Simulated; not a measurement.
# C3H8Si + H2: a complex and its separated parts

Aim: how far the complex at one end of a reaction step lies below its separated, relaxed parts, level by level.

Program: an electronic-structure code, Gaussian basis. Level of theory: PBE0-D4/def2-TZVP structures, single points in def2-TZVPP, no counterpoise correction. These are calculated values, not measurements.

Levels: SPW92, PBE-D4, BLYP-D4, r2SCAN-D4, B97M-V, PBE0-D4, B3LYP-D4, r2SCAN0-D4, BHLYP-D4, CAM-B3LYP-D4, wB97X-V, wB97M-V, B2PLYP, PBE-QIDH, RPA on PBE, Hartree-Fock, MP2, CCSD, CCSD(T).

Cores are frozen in the correlated methods. B3LYP uses VWN-RPA correlation. B2PLYP carries no dispersion term here.

94 further runs of the same task are left out: 94 set aside as unsound or not needed.

**1. The starting structure**

The complex: 14 atoms, charge 0, spin multiplicity 1.

Atoms are counted from 1 here; the program's logs count them from 0.

Bond lengths: Si1–C3 1.861 Å, Si1–C5 1.699 Å, Si1–C6 1.861 Å, H2–H11 0.749 Å, C3–H4 1.094 Å, C3–H7 1.093 Å, C3–H8 1.091 Å, C5–H9 1.084 Å, C5–H10 1.084 Å, C6–H12 1.094 Å, C6–H13 1.093 Å, C6–H14 1.091 Å. Angles: C3–Si1–C5 122.9°, C3–Si1–C6 114.2°, C5–Si1–C6 122.9°, Si1–C3–H4 110.7°, Si1–C3–H7 111.2°, Si1–C3–H8 110.4°, H4–C3–H7 107.5°, H4–C3–H8 108.5°, H7–C3–H8 108.5°, Si1–C5–H9 122.3°, Si1–C5–H10 122.3°, H9–C5–H10 115.4°, Si1–C6–H12 110.7°, Si1–C6–H13 111.2°, Si1–C6–H14 110.4°, H12–C6–H13 107.5°, H12–C6–H14 108.5°, H13–C6–H14 108.5°.

Coordinates:

```
Si   -0.04235    0.53817    0.11156
H     0.39277   -2.36176    0.98310
C     1.39997    0.36518   -1.05141
H     1.50817   -0.67138   -1.38261
C     0.12524    1.07203    1.71595
C    -1.67955    0.04626   -0.62361
H     1.26425    0.98205   -1.94367
H     2.32452    0.66865   -0.55792
H    -0.72106    1.16459    2.38727
H     1.08490    1.35118    2.13624
H     0.40017   -2.97892    0.55957
H    -1.66509   -1.00219   -0.93415
H    -1.91262    0.64666   -1.50692
H    -2.47923    0.17931    0.10661
```

Its parts: C3H8Si holds atoms 1, 3, 4, 5, 6, 7, 8, 9, 10, 12, 13, 14; H2 holds atoms 2, 11. Each part counts its atoms afresh in its own runs.

**2. Relaxing C3H8Si alone**

relax-a/in.yaml reads:

```yaml
crystal:
  periodic: [false, false, false]
  atoms:
    - {symbol: Si, position_ang: [-0.042350, 0.538165, 0.111561]}
    - {symbol: C, position_ang: [1.399967, 0.365177, -1.051408]}
    - {symbol: H, position_ang: [1.508174, -0.671383, -1.382611]}
    - {symbol: C, position_ang: [0.125240, 1.072029, 1.715952]}
    - {symbol: C, position_ang: [-1.679547, 0.046258, -0.623611]}
    - {symbol: H, position_ang: [1.264250, 0.982047, -1.943671]}
    - {symbol: H, position_ang: [2.324516, 0.668645, -0.557918]}
    - {symbol: H, position_ang: [-0.721057, 1.164592, 2.387266]}
    - {symbol: H, position_ang: [1.084898, 1.351182, 2.136237]}
    - {symbol: H, position_ang: [-1.665090, -1.002190, -0.934151]}
    - {symbol: H, position_ang: [-1.912620, 0.646657, -1.506920]}
    - {symbol: H, position_ang: [-2.479228, 0.179311, 0.106605]}
basis:
  gaussian: {orbitals: def2-TZVP}
hamiltonian: {xc: pbe0, dispersion: d4}
relax: {f_tol: 0.005, max_steps: 200}
```

Run with:

```sh
$ dft run in.yaml --threads 4 --pin off --events-out ev --progress --plain --max-ram 9574MiB
```

What it wrote, shortened:

```text
Functional definition: PBE0
  name "PBE0"
  cite "Adamo & Barone, J. Chem. Phys. 110, 6158 (1999) doi:10.1063/1.478522"
  cite "Perdew, Burke & Ernzerhof, Phys. Rev. Lett. 77, 3865 (1996) doi:10.1103/PhysRevLett.77.3865"
  parent pbe
[...]
1160 factors; their error is unknown
[...]
mean field -11112.47087536 eV, -408.3757723663 hartree, gradient 5.2e-5 eV, S^2 0.000000; 0 other end points of the search recorded, 0 dependent functions left out
[...]
reference -11112.47090779 eV, -408.3757735581 hartree; 20, 20 occupied and 158, 158 virtual orbitals, 1160 factors
[...]
Atom 4 at    -1.680015     0.043300    -0.622699 Å, force     0.000356    -0.000559    -0.000063 eV/Å
Atom 5 at     1.262163     0.984002    -1.938760 Å, force     0.000569     0.000523     0.000026 eV/Å
Atom 6 at     2.325058     0.666528    -0.556333 Å, force    -0.000225     0.000041     0.000138 eV/Å
Atom 7 at    -0.721792     1.169987     2.385647 Å, force     0.000029     0.000248    -0.000156 eV/Å
Atom 8 at     1.084146     1.356077     2.134917 Å, force    -0.000320     0.000532    -0.000180 eV/Å
Atom 9 at    -1.672550    -1.001887    -0.943552 Å, force     0.001205     0.000873     0.000000 eV/Å
Atom 10 at    -1.911363     0.652776    -1.500389 Å, force    -0.000811     0.000500     0.000348 eV/Å
Atom 11 at    -2.478488     0.174113     0.109287 Å, force     0.000298    -0.000071     0.000092 eV/Å
Dipole moment:    -0.042047    -0.139469    -0.406512 e Å
```

Wall time 10 s (4 threads of Arm Neoverse V2, shared host).

The steps of the relaxation:

| step | energy from step 1 (eV) | largest force component (eV/Å) |
| --- | --- | --- |
| 1 | 0.0000 | 0.0444 |
| 2 | -0.0002 | 0.0130 |
| 3 | -0.0002 | 0.0111 |
| 4 | -0.0002 | 0.0058 |
| 5 | -0.0002 | 0.0018 |

Distances of close pairs at the start and the end, largest changes first:

| bond | before (Å) | after (Å) | change (Å) |
| --- | --- | --- | --- |
| Si1–C2 | 1.861 | 1.862 | +0.001 |
| Si1–C5 | 1.861 | 1.862 | +0.001 |
| Si1–C4 | 1.699 | 1.699 | -0.000 |
| C5–H10 | 1.094 | 1.093 | -0.000 |
| C2–H3 | 1.094 | 1.093 | -0.000 |
| C5–H11 | 1.093 | 1.093 | +0.000 |
| C2–H6 | 1.093 | 1.093 | +0.000 |
| C4–H9 | 1.084 | 1.084 | -0.000 |

**3. Relaxing H2 alone**

relax-b/in.yaml reads:

```yaml
crystal:
  periodic: [false, false, false]
  atoms:
    - {symbol: H, position_ang: [0.392773, -2.361764, 0.983104]}
    - {symbol: H, position_ang: [0.400173, -2.978925, 0.559566]}
basis:
  gaussian: {orbitals: def2-TZVP}
hamiltonian: {xc: pbe0, dispersion: d4}
relax: {f_tol: 0.005, max_steps: 200}
```

Run with:

```sh
$ dft run in.yaml --threads 4 --pin off --events-out ev --progress --plain --max-ram 9574MiB
```

What it wrote, shortened:

```text
[... 5 set-up lines as earlier in the session ...]
[...]
88 factors; their error is unknown
[...]
mean field -31.78854557 eV, -1.1682075025 hartree, gradient 1.7e-5 eV, S^2 0.000000; 0 other end points of the search recorded, 0 dependent functions left out
[...]
reference -31.78866856 eV, -1.1682120223 hartree; 1, 1 occupied and 11, 11 virtual orbitals, 88 factors
Total energy: -31.79027511 eV, -1.1682710621 hartree
Atom 0 at     0.392785    -2.362746     0.982430 Å, force     0.000019    -0.001550    -0.001063 eV/Å
Atom 1 at     0.400161    -2.977943     0.560240 Å, force    -0.000019     0.001550     0.001063 eV/Å
Dipole moment:     0.000000     0.000000    -0.000000 e Å
```

It took 0.1 s on 4 threads of Arm Neoverse V2, shared host.

Relaxation path:

| step | energy from step 1 (eV) | largest force component (eV/Å) |
| --- | --- | --- |
| 1 | 0.0000 | 0.0719 |
| 2 | -0.0001 | 0.0015 |

The bond:

| bond | before (Å) | after (Å) | change (Å) |
| --- | --- | --- | --- |
| H1–H2 | 0.749 | 0.746 | -0.002 |

**4. SPW92/def2-TZVPP**

parta/in.yaml reads:

```yaml
crystal:
  periodic: [false, false, false]
  atoms:
    - {symbol: Si, position_ang: [-0.040893, 0.528687, 0.115139]}
    - {symbol: C, position_ang: [1.401307, 0.361801, -1.050596]}
    - {symbol: H, position_ang: [1.514922, -0.671289, -1.390025]}
    - {symbol: C, position_ang: [0.124658, 1.076396, 1.714695]}
    - {symbol: C, position_ang: [-1.680015, 0.043300, -0.622699]}
    - {symbol: H, position_ang: [1.262163, 0.984002, -1.938760]}
    - {symbol: H, position_ang: [2.325058, 0.666528, -0.556333]}
    - {symbol: H, position_ang: [-0.721792, 1.169987, 2.385647]}
    - {symbol: H, position_ang: [1.084146, 1.356077, 2.134917]}
    - {symbol: H, position_ang: [-1.672550, -1.001887, -0.943552]}
    - {symbol: H, position_ang: [-1.911363, 0.652776, -1.500389]}
    - {symbol: H, position_ang: [-2.478488, 0.174113, 0.109287]}
basis:
  gaussian: {orbitals: def2-TZVPP}
hamiltonian: {xc: lda}
```

partb/in.yaml reads:

```yaml
crystal:
  periodic: [false, false, false]
  atoms:
    - {symbol: H, position_ang: [0.392785, -2.362746, 0.982430]}
    - {symbol: H, position_ang: [0.400161, -2.977943, 0.560240]}
basis:
  gaussian: {orbitals: def2-TZVPP}
hamiltonian: {xc: lda}
```

One command serves all of them, each in its own folder.

Run with:

```sh
$ dft run in.yaml --threads 4 --pin off --events-out ev --progress --plain --max-ram 9574MiB
```

parta printed, shortened:

```text
Functional definition: SPW92
  name "SPW92"
  cite "Dirac, Proc. Camb. Phil. Soc. 26, 376 (1930) doi:10.1017/S0305004100016108"
  cite "Slater, Phys. Rev. 81, 385 (1951) doi:10.1103/PhysRev.81.385"
  cite "Perdew & Wang, Phys. Rev. B 45, 13244 (1992) doi:10.1103/PhysRevB.45.13244"
[...]
1300 factors; their error is unknown
[...]
mean field -11057.22901325 eV, -406.3456713778 hartree, gradient 4.1e-5 eV, S^2 0.000000; 0 other end points of the search recorded, 0 dependent functions left out
reference -11057.22905531 eV, -406.3456729237 hartree; 20, 20 occupied and 227, 227 virtual orbitals, 1300 factors
Total energy: -11057.22905531 eV, -406.3456729237 hartree
```

Output in partb, shortened:

```text
[... 5 set-up lines as earlier in the session ...]
[...]
118 factors; their error is unknown
[...]
mean field -30.93529886 eV, -1.1368512646 hartree, gradient 4.4e-5 eV, S^2 0.000000; 0 other end points of the search recorded, 0 dependent functions left out
reference -30.93531954 eV, -1.1368520245 hartree; 1, 1 occupied and 27, 27 virtual orbitals, 118 factors
Total energy: -30.93531954 eV, -1.1368520245 hartree
```

They took 0.85 s (parta), 0.05 s (partb) on 4 threads of Arm Neoverse V2, shared host.

**5. PBE-D4/def2-TZVPP**

Each input of step 4 (parta, partb) changes in the same lines:

```diff
-hamiltonian: {xc: lda}
+hamiltonian: {xc: pbe, dispersion: d4}
```

Each run has its own folder and the same command.

Run with:

```sh
$ dft run in.yaml --threads 4 --pin off --events-out ev --progress --plain --max-ram 9574MiB
```

Log of parta, shortened:

```text
Functional definition: PBE
  name "PBE"
[... 2 set-up lines as earlier in the session ...]
[...]
1300 factors; their error is unknown
[...]
mean field -11111.20764604 eV, -408.3293495448 hartree, gradient 7.4e-5 eV, S^2 0.000000; 0 other end points of the search recorded, 0 dependent functions left out
reference -11111.20769188 eV, -408.3293512294 hartree; 20, 20 occupied and 227, 227 virtual orbitals, 1300 factors
Total energy: -11111.44015863 eV, -408.3378942251 hartree
```

Log of partb, shortened:

```text
[... 4 set-up lines as earlier in the session ...]
[...]
118 factors; their error is unknown
[...]
mean field -31.73222267 eV, -1.1661376743 hartree, gradient 3.1e-5 eV, S^2 0.000000; 0 other end points of the search recorded, 0 dependent functions left out
reference -31.73224435 eV, -1.1661384708 hartree; 1, 1 occupied and 27, 27 virtual orbitals, 118 factors
Total energy: -31.73426357 eV, -1.1662126760 hartree
```

Wall times: 1.3 s (parta), 0.1 s (partb) on 4 threads of Arm Neoverse V2, shared host.

**6. BLYP-D4/def2-TZVPP**

Each input of step 5 (parta, partb) changes in the same lines:

```diff
-hamiltonian: {xc: pbe, dispersion: d4}
+hamiltonian: {xc: {name: BLYP}, dispersion: d4}
```

One command serves all of them, each in its own folder.

Run with:

```sh
$ dft run in.yaml --threads 4 --pin off --events-out ev --progress --plain --max-ram 9574MiB
```

Log of parta, shortened:

```text
Functional definition: BLYP
  name "BLYP"
  cite "Becke, Phys. Rev. A 38, 3098 (1988) doi:10.1103/PhysRevA.38.3098"
  cite "Lee, Yang & Parr, Phys. Rev. B 37, 785 (1988) doi:10.1103/PhysRevB.37.785"
[...]
1300 factors; their error is unknown
[...]
mean field -11117.99196774 eV, -408.5786687690 hartree, gradient 5.0e-5 eV, S^2 0.000000; 0 other end points of the search recorded, 0 dependent functions left out
reference -11117.99236804 eV, -408.5786834794 hartree; 20, 20 occupied and 227, 227 virtual orbitals, 1300 factors
Total energy: -11118.50328863 eV, -408.5974594649 hartree
```

Output in partb, shortened:

```text
[... 4 set-up lines as earlier in the session ...]
[...]
118 factors; their error is unknown
[...]
mean field -31.82604666 eV, -1.1695856423 hartree, gradient 8.3e-5 eV, S^2 0.000000; 0 other end points of the search recorded, 0 dependent functions left out
reference -31.82623908 eV, -1.1695927137 hartree; 1, 1 occupied and 27, 27 virtual orbitals, 118 factors
Total energy: -31.83113698 eV, -1.1697727083 hartree
```

They took 1.4 s (parta), 0.1 s (partb) on 4 threads of Arm Neoverse V2, shared host.

**7. r2SCAN-D4/def2-TZVPP**

The same edit goes into each in.yaml of step 6 (parta, partb):

```diff
-hamiltonian: {xc: {name: BLYP}, dispersion: d4}
+hamiltonian: {xc: r2scan, dispersion: d4}
```

The same command starts each run, in its folder.

Run with:

```sh
$ dft run in.yaml --threads 4 --pin off --events-out ev --progress --plain --max-ram 9574MiB
```

Output in parta, shortened:

```text
Functional definition: r2SCAN
  name "r2SCAN"
  cite "Furness, Kaplan, Ning, Perdew & Sun, J. Phys. Chem. Lett. 11, 8208 (2020) doi:10.1021/acs.jpclett.0c02405"
  cite "Furness, Kaplan, Ning, Perdew & Sun, J. Phys. Chem. Lett. 11, 9248 (2020) doi:10.1021/acs.jpclett.0c03077"
  parent r2scan
[...]
1300 factors; their error is unknown
[...]
mean field -11117.20861141 eV, -408.5498809546 hartree, gradient 1.4e-5 eV, S^2 0.000000; 0 other end points of the search recorded, 0 dependent functions left out
reference -11117.20862407 eV, -408.5498814199 hartree; 20, 20 occupied and 227, 227 virtual orbitals, 1300 factors
Total energy: -11117.26666272 eV, -408.5520143010 hartree
```

Log of partb, shortened:

```text
[... 5 set-up lines as earlier in the session ...]
[...]
118 factors; their error is unknown
[...]
mean field -31.87204938 eV, -1.1712762111 hartree, gradient 4.1e-5 eV, S^2 0.000000; 0 other end points of the search recorded, 0 dependent functions left out
reference -31.87205600 eV, -1.1712764543 hartree; 1, 1 occupied and 27, 27 virtual orbitals, 118 factors
Total energy: -31.87255738 eV, -1.1712948798 hartree
```

Times: 2.3 s (parta), 0.25 s (partb) on 4 threads of Arm Neoverse V2, shared host.

**8. B97M-V/def2-TZVPP**

Each input of step 7 (parta, partb) changes in the same lines:

```diff
-hamiltonian: {xc: r2scan, dispersion: d4}
+hamiltonian: {xc: {name: B97M-V}}
```

The same command starts each run, in its folder.

Run with:

```sh
$ dft run in.yaml --threads 4 --pin off --events-out ev --progress --plain --max-ram 9574MiB
```

Log of parta, shortened:

```text
Functional definition: B97M-V
  name "B97M-V"
  cite "Mardirossian & Head-Gordon, J. Chem. Phys. 142, 074111 (2015) doi:10.1063/1.4907719"
  cite "Becke, J. Chem. Phys. 107, 8554 (1997) doi:10.1063/1.475007"
  cite "Vydrov & Van Voorhis, J. Chem. Phys. 133, 244103 (2010) doi:10.1063/1.3521275"
  # Of w^i u^j: cxij and so on, Table III.
[...]
  gx(w, u) = cx00 + cx01*u + cx02*u^2 + (cx10 + cx11*u)*w
[...]
  gos(w, u) = cos00 + cos01*u + cos03*u^3 + cos10*w + cos32*w^3*u^2
[...]
      + integral(e_c_pw_mod_opposite_spin*gos(b97_w_opposite, b97_u_opposite)) + vv10(b, c)
1300 factors; their error is unknown
[...]
mean field -11118.15075999 eV, -408.5845042765 hartree, gradient 3.7e-5 eV, S^2 0.000000; 0 other end points of the search recorded, 0 dependent functions left out
reference -11118.15082347 eV, -408.5845066094 hartree; 20, 20 occupied and 227, 227 virtual orbitals, 1300 factors
Total energy: -11118.15082347 eV, -408.5845066094 hartree
```

Output in partb, shortened:

```text
[... 5 set-up lines as earlier in the session ...]
  # Of w^i u^j: cxij and so on, Table III.
[...]
  gx(w, u) = cx00 + cx01*u + cx02*u^2 + (cx10 + cx11*u)*w
  gss(w, u) = css00 + css02*u^2 + css10*w + (css32*w^3 + css42*w^4)*u^2
  gos(w, u) = cos00 + cos01*u + cos03*u^3 + cos10*w + cos32*w^3*u^2
[...]
      + integral(e_c_pw_mod_opposite_spin*gos(b97_w_opposite, b97_u_opposite)) + vv10(b, c)
118 factors; their error is unknown
[...]
mean field -31.90528882 eV, -1.1724977380 hartree, gradient 8.2e-6 eV, S^2 0.000000; 0 other end points of the search recorded, 0 dependent functions left out
reference -31.90531850 eV, -1.1724988288 hartree; 1, 1 occupied and 27, 27 virtual orbitals, 118 factors
Total energy: -31.90531850 eV, -1.1724988288 hartree
```

Times: 6 s (parta), 0.15 s (partb) on 4 threads of Arm Neoverse V2, shared host.

**9. PBE0-D4/def2-TZVPP**

Each input of step 8 (parta, partb) changes in the same lines:

```diff
-hamiltonian: {xc: {name: B97M-V}}
+hamiltonian: {xc: pbe0, dispersion: d4}
+output: {orbitals: {seedname: orbitals}}
```

The same command starts each run, in its folder.

Run with:

```sh
$ dft run in.yaml --threads 4 --pin off --events-out ev --progress --plain --max-ram 9574MiB
```

parta printed, shortened:

```text
[... 5 set-up lines as earlier in the session ...]
[...]
1303 factors; their error is unknown
[...]
mean field -11112.55156892 eV, -408.3787377998 hartree, gradient 1.2e-5 eV, S^2 0.000000; 0 other end points of the search recorded, 0 dependent functions left out
reference -11112.55160241 eV, -408.3787390307 hartree; 20, 20 occupied and 227, 227 virtual orbitals, 1303 factors
Total energy: -11112.74784294 eV, -408.3859507371 hartree
```

Output in partb, shortened:

```text
[... 5 set-up lines as earlier in the session ...]
[...]
118 factors; their error is unknown
[...]
mean field -31.79610742 eV, -1.1684853954 hartree, gradient 5.5e-5 eV, S^2 0.000000; 0 other end points of the search recorded, 0 dependent functions left out
reference -31.79612341 eV, -1.1684859831 hartree; 1, 1 occupied and 27, 27 virtual orbitals, 118 factors
Total energy: -31.79772997 eV, -1.1685450230 hartree
```

They took 1.9 s (parta), 0.1 s (partb) on 4 threads of Arm Neoverse V2, shared host.

**10. B3LYP-D4/def2-TZVPP**

Each input of step 9 (parta, partb) changes in the same lines:

```diff
-hamiltonian: {xc: pbe0, dispersion: d4}
-output: {orbitals: {seedname: orbitals}}
+hamiltonian: {xc: {name: B3LYP}, dispersion: d4}
```

One command serves all of them, each in its own folder.

Run with:

```sh
$ dft run in.yaml --threads 4 --pin off --events-out ev --progress --plain --max-ram 9574MiB
```

Log of parta, shortened:

```text
Functional definition: B3LYP
  name "B3LYP"
  cite "Stephens, Devlin, Chabalowski & Frisch, J. Phys. Chem. 98, 11623 (1994) doi:10.1021/j100096a001"
[... 2 set-up lines as earlier in the session ...]
  cite "Vosko, Wilk & Nusair, Can. J. Phys. 58, 1200 (1980) doi:10.1139/p80-159"
[...]
1303 factors; their error is unknown
[...]
mean field -11120.85249900 eV, -408.6837913535 hartree, gradient 2.3e-5 eV, S^2 0.000000; 0 other end points of the search recorded, 0 dependent functions left out
reference -11120.85279275 eV, -408.6838021489 hartree; 20, 20 occupied and 227, 227 virtual orbitals, 1303 factors
Total energy: -11121.22638943 eV, -408.6975315737 hartree
```

Output in partb, shortened:

```text
[... 6 set-up lines as earlier in the session ...]
[...]
118 factors; their error is unknown
[...]
mean field -32.10922715 eV, -1.1799923335 hartree, gradient 4.6e-5 eV, S^2 0.000000; 0 other end points of the search recorded, 0 dependent functions left out
reference -32.10936926 eV, -1.1799975556 hartree; 1, 1 occupied and 27, 27 virtual orbitals, 118 factors
Total energy: -32.11252035 eV, -1.1801133561 hartree
```

They took 1.6 s (parta), 0.1 s (partb) on 4 threads of Arm Neoverse V2, shared host.

**11. r2SCAN0-D4/def2-TZVPP**

Each input of step 10 (parta, partb) changes in the same lines:

```diff
-hamiltonian: {xc: {name: B3LYP}, dispersion: d4}
+hamiltonian: {xc: {name: r2SCAN0}, dispersion: d4}
```

One command serves all of them, each in its own folder.

Run with:

```sh
$ dft run in.yaml --threads 4 --pin off --events-out ev --progress --plain --max-ram 9574MiB
```

Output in parta, shortened:

```text
Functional definition: r2SCAN0
  name "r2SCAN0"
  cite "Bursch, Neugebauer, Ehlert & Grimme, J. Chem. Phys. 156, 134105 (2022) doi:10.1063/5.0086040"
[... 3 set-up lines as earlier in the session ...]
[...]
1303 factors; their error is unknown
[...]
mean field -11116.80511474 eV, -408.5350527255 hartree, gradient 1.6e-5 eV, S^2 0.000000; 0 other end points of the search recorded, 0 dependent functions left out
reference -11116.80512482 eV, -408.5350530959 hartree; 20, 20 occupied and 227, 227 virtual orbitals, 1303 factors
Total energy: -11116.87293476 eV, -408.5375450655 hartree
```

partb printed, shortened:

```text
[... 6 set-up lines as earlier in the session ...]
[...]
118 factors; their error is unknown
[...]
mean field -31.85186760 eV, -1.1705345443 hartree, gradient 1.4e-5 eV, S^2 0.000000; 0 other end points of the search recorded, 0 dependent functions left out
reference -31.85187272 eV, -1.1705347326 hartree; 1, 1 occupied and 27, 27 virtual orbitals, 118 factors
Total energy: -31.85241410 eV, -1.1705546278 hartree
```

They took 2.8 s (parta), 0.25 s (partb) on 4 threads of Arm Neoverse V2, shared host.

**12. BHLYP-D4/def2-TZVPP**

The same edit goes into each in.yaml of step 11 (parta, partb):

```diff
-hamiltonian: {xc: {name: r2SCAN0}, dispersion: d4}
+hamiltonian: {xc: {name: BHLYP}, dispersion: d4}
```

One command serves all of them, each in its own folder.

Run with:

```sh
$ dft run in.yaml --threads 4 --pin off --events-out ev --progress --plain --max-ram 9574MiB
```

Output in parta, shortened:

```text
Functional definition: BHLYP
  name "BHLYP"
  cite "Becke, J. Chem. Phys. 98, 1372 (1993) doi:10.1063/1.464304"
[... 2 set-up lines as earlier in the session ...]
[...]
1445 factors; their error is unknown
[...]
mean field -11117.81476640 eV, -408.5721567397 hartree, gradient 3.7e-5 eV, S^2 0.000000; 0 other end points of the search recorded, 0 dependent functions left out
reference -11117.81496303 eV, -408.5721639657 hartree; 20, 20 occupied and 227, 227 virtual orbitals, 1445 factors
Total energy: -11118.09746466 eV, -408.5825457092 hartree
```

Output in partb, shortened:

```text
[... 5 set-up lines as earlier in the session ...]
[...]
118 factors; their error is unknown
[...]
mean field -31.83805269 eV, -1.1700268558 hartree, gradient 5.6e-5 eV, S^2 0.000000; 0 other end points of the search recorded, 0 dependent functions left out
reference -31.83814825 eV, -1.1700303676 hartree; 1, 1 occupied and 27, 27 virtual orbitals, 118 factors
Total energy: -31.83989185 eV, -1.1700944435 hartree
```

Wall times: 1.6 s (parta), 0.1 s (partb) on 4 threads of Arm Neoverse V2, shared host.

(Continued in part 2 of 2.)
